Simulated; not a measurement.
# CH₃AlOS: trial inputs and their diagnosis

3 inputs were typed for CH₃AlOS. Each is run as it stands; the log then has to tell whether the result can be used.

Program: an electronic-structure code, Gaussian basis. Level of theory: the settings change from run to run. These are calculated values, not measurements.

### Step 1. The relaxed structure

The structure was relaxed beforehand with PBE0-D4 in a triple-zeta def2 set.

SMILES `[AlH2][O]C=S`, 7 atoms, charge 0, spin multiplicity 1.

Atoms are counted from 1 here; the program's logs count them from 0.

Bond lengths: Al1–O2 1.725 Å, Al1–H5 1.577 Å, Al1–H6 1.569 Å, O2–C3 1.319 Å, C3–S4 1.612 Å, C3–H7 1.097 Å. Angles: O2–Al1–H5 116.8°, O2–Al1–H6 115.0°, H5–Al1–H6 128.3°, Al1–O2–C3 132.6°, O2–C3–S4 125.1°, O2–C3–H7 114.2°, S4–C3–H7 120.7°.

Coordinates:

```xyz
7
CH3AlOS
Al   -0.8608    1.0053    0.5287
O     0.5137   -0.0307    0.4082
C     0.8623   -0.9549   -0.4665
S     2.2146   -1.8297   -0.4010
H    -1.9534    0.8693   -0.6005
H    -0.8556    1.9706    1.7656
H     0.1405   -1.0980   -1.2802
```

### Step 2. Input 1

in.yaml

```yaml
crystal:
  periodic: [false, false, false]
  atoms:
    - {symbol: Al, position_ang: [-1.626637, 1.899700, 0.999144]}
    - {symbol: O, position_ang: [0.970803, -0.058034, 0.771470]}
    - {symbol: C, position_ang: [1.629460, -1.804466, -0.881616]}
    - {symbol: S, position_ang: [4.184981, -3.457687, -0.757835]}
    - {symbol: H, position_ang: [-3.691419, 1.642807, -1.134713]}
    - {symbol: H, position_ang: [-1.616836, 3.723949, 3.336453]}
    - {symbol: H, position_ang: [0.265489, -2.074961, -2.419263]}
basis:
  gaussian: {orbitals: pcseg-2}
hamiltonian: {xc: {name: r2SCAN0}, dispersion: d3bj}
output: {forces: true}
```

On the command line:

```bash
$ dft run in.yaml --threads 2 --pin off --events-out ev --progress --plain --max-ram 4352MiB
```

What it wrote, cut to the lines that bear on the results:

```text
Warning: the engine holds no damping parameters fitted to this dispersion correction and functional, so the run takes those fitted to r2scan0 beside the three-body term, which d3bj leaves out (hamiltonian.dispersion, under Limitations)
Functional definition: r2SCAN0
  name "r2SCAN0"
  cite "Bursch, Neugebauer, Ehlert & Grimme, J. Chem. Phys. 156, 134105 (2022) doi:10.1063/5.0086040"
  cite "Furness, Kaplan, Ning, Perdew & Sun, J. Phys. Chem. Lett. 11, 8208 (2020) doi:10.1021/acs.jpclett.0c02405"
  cite "Furness, Kaplan, Ning, Perdew & Sun, J. Phys. Chem. Lett. 11, 9248 (2020) doi:10.1021/acs.jpclett.0c03077"
  parent r2scan
[...]
1023 factors; their error is unknown
[...]
mean field -20536.58078959 eV, -754.7054238229 hartree, gradient 5.5e-6 eV, S^2 0.000000; 6 other end points of the search recorded, 0 dependent functions left out
[...]
reference -20536.58080654 eV, -754.7054244458 hartree; 23, 23 occupied and 147, 147 virtual orbitals, 1023 factors
Total energy: -20536.62546402 eV, -754.7070655781 hartree
Atom 0 at    -1.626637     1.899700     0.999144 Å, force     0.107673    -0.128993    -0.070639 eV/Å
Atom 1 at     0.970803    -0.058034     0.771470 Å, force    -0.216767    -1.373207    -1.942112 eV/Å
Atom 2 at     1.629460    -1.804466    -0.881616 Å, force    -1.700373     0.958773    -0.263088 eV/Å
Atom 3 at     4.184981    -3.457687    -0.757835 Å, force    -1.281205     0.818878    -0.074767 eV/Å
Atom 4 at    -3.691419     1.642807    -1.134713 Å, force     0.979400     0.118707     1.008157 eV/Å
Atom 5 at    -1.616836     3.723949     3.336453 Å, force     0.008906    -0.888297    -1.126157 eV/Å
Atom 6 at     0.265489    -2.074961    -2.419263 Å, force     2.102366     0.494140     2.468605 eV/Å
Dipole moment:    -1.238291     0.819670    -0.036391 e Å
```

Wall time 5.5 s (2 threads of AMD EPYC 9R45, shared host); peak memory 0.43 GiB.

Diagnosis: The run converged, but a converged run isn't a right one. The coordinates are in bohr but typed as ångström. The shortest distance is 2.07 Å (C3–H7), against 1.10 Å in the relaxed molecule. Its energy is no property of the relaxed molecule. Cure: take the coordinates from the file in ångström.

### Step 3. Input 2

in.yaml

```yaml
crystal:
  periodic: [false, false, false]
  atoms:
    - {symbol: Al, position_ang: [-0.860779, 1.005277, 0.528724]}
    - {symbol: O, position_ang: [0.513727, -0.030710, 0.408244]}
    - {symbol: C, position_ang: [0.862273, -0.954882, -0.466531]}
    - {symbol: S, position_ang: [2.214596, -1.829728, -0.401029]}
    - {symbol: H, position_ang: [-1.953414, 0.869336, -0.600464]}
    - {symbol: H, position_ang: [-0.855593, 1.970628, 1.765574]}
    - {symbol: H, position_ang: [0.140491, -1.098022, -1.280218]}
basis:
  gaussian: {orbitals: def2-mTZVP, final_grid: {core_spheres: 1, valence_spheres: 1, degree: 5}}
total_charge: 1
magnetization: {spin_polarized: true, initial_magnetization: 1}
hamiltonian: {xc: {name: wB97M-V}}
scf: {lower_state_search: off}
output: {forces: true}
```

Launched as before.

What it wrote, cut to the lines that bear on the results:

```text
Functional definition: wB97M-V
  name "wB97M-V"
  cite "Mardirossian & Head-Gordon, J. Chem. Phys. 144, 214110 (2016) doi:10.1063/1.4952647"
  cite "Becke, J. Chem. Phys. 107, 8554 (1997) doi:10.1063/1.475007"
  cite "Vydrov & Van Voorhis, J. Chem. Phys. 133, 244103 (2010) doi:10.1063/1.3521275"
  # Of w^i u^j: cxij and so on, Table III.
[...]
  gx(w, u) = 1 - cx + cx01*u + cx10*w
  gss(w, u) = css00 + css04*u^4 + css10*w + css20*w^2 + css43*w^4*u^3
  gos(w, u) = cos00 + cos10*w + (cos20 + cos21*u)*w^2 + (cos60 + cos61*u)*w^6
[...]
      + integral(e_c_pw_mod_opposite_spin*gos(b97_w_opposite, b97_u_opposite)) + vv10(b, c)
[...]
880 factors; integrals over basis functions are off by at most 9.9e-4 eV
260 factors; integrals over basis functions are off by at most 1.1e-5 eV
[...]
reference -20538.51776408 eV, -754.7766063227 hartree; 23, 22 occupied and 73, 74 virtual orbitals, 880 factors
Total energy: -20538.51776408 eV, -754.7766063227 hartree
Atom 0 at    -0.860779     1.005277     0.528724 Å, force     2.379137    -0.630647     1.275287 eV/Å
Atom 1 at     0.513727    -0.030710     0.408244 Å, force    -0.412447    -5.993685    -8.010585 eV/Å
Atom 2 at     0.862273    -0.954882    -0.466531 Å, force     1.143367     3.537480     5.511800 eV/Å
Atom 3 at     2.214596    -1.829728    -0.401029 Å, force    -4.852225     3.692354     0.472153 eV/Å
Atom 4 at    -1.953414     0.869336    -0.600464 Å, force     0.661366    -0.583269    -0.165938 eV/Å
Atom 5 at    -0.855593     1.970628     1.765574 Å, force     0.163602    -0.254749    -0.181892 eV/Å
Atom 6 at     0.140491    -1.098022    -1.280218 Å, force     0.917200     0.232515     1.099176 eV/Å
Dipole moment:     0.021559    -0.286332    -0.346543 e Å
Checks for a lower state left out: stability, starts, cluster_reference, orbital_swaps, neighbouring_geometries, increment
```

Run time: 2.3 s. Hardware: 2 threads of AMD EPYC 9R45, shared host.

What is wrong: The run converged, but a converged run isn't a right one. The integration grid is far too coarse. It also asks for charge 1 and multiplicity 2, another species or state than the molecule above. Its energy carries the error of the grid. To mend it, drop final_grid and take the default grid, and set charge and spin to those of the species named.

### Step 4. Input 3

in.yaml

```yaml
crystal:
  periodic: [true, true, true]
  atoms:
    - {symbol: Al, position_ang: [-0.860779, 1.005277, 0.528724]}
    - {symbol: O, position_ang: [0.513727, -0.030710, 0.408244]}
    - {symbol: C, position_ang: [0.862273, -0.954882, -0.466531]}
    - {symbol: S, position_ang: [2.214596, -1.829728, -0.401029]}
    - {symbol: H, position_ang: [-1.953414, 0.869336, -0.600464]}
    - {symbol: H, position_ang: [-0.855593, 1.970628, 1.765574]}
    - {symbol: H, position_ang: [0.140491, -1.098022, -1.280218]}
basis:
  gaussian: {orbitals: STO-3G}
hamiltonian: {xc: {name: B3LYP}, dispersion: d3bjatm}
output: {forces: true}
```

Launched as before.

What it wrote:

```text
Error: YAML parse error: error: line 2 column 3: crystal: missing field `lattice` (a structure is typed as `lattice` and `atoms`, a molecule's as `atoms` in Å alone, or read from a run's directory, `checkpoint`)
 --> <input>:2:3
  |
1 | crystal:
2 |   periodic: [true, true, true]
  |   ^ crystal: missing field `lattice` (a structure is typed as `lattice` and `atoms`, a molecule's as `atoms` in Å alone, or read from a run's directory, `checkpoint`)
3 |   atoms:
4 |     - {symbol: Al, position_ang: [-0.860779, 1.005277, 0.528724]}
  |
```

It took 0.05 s on 2 threads of AMD EPYC 9R45, shared host.

**Diagnosis.** The program refused the input. The molecule is marked periodic without a cell. Cure: set periodic to false, or give a lattice.

### Step 5. How the tries ended

```csv
input,level,ended,cause,time
1,r2SCAN0/pcseg-2,converged,the coordinates are in bohr but typed as ångström,5.5 s
2,wB97M-V/def2-mTZVP,converged,the integration grid is far too coarse,2.3 s
3,B3LYP/STO-3G,refused,the molecule is marked periodic without a cell,0.05 s
```

2 converged, 1 refused. A refusal costs next to no computing time. The dangerous case is the input that converges on a wrong geometry, charge, spin, basis or grid: often only a look at the input shows it.
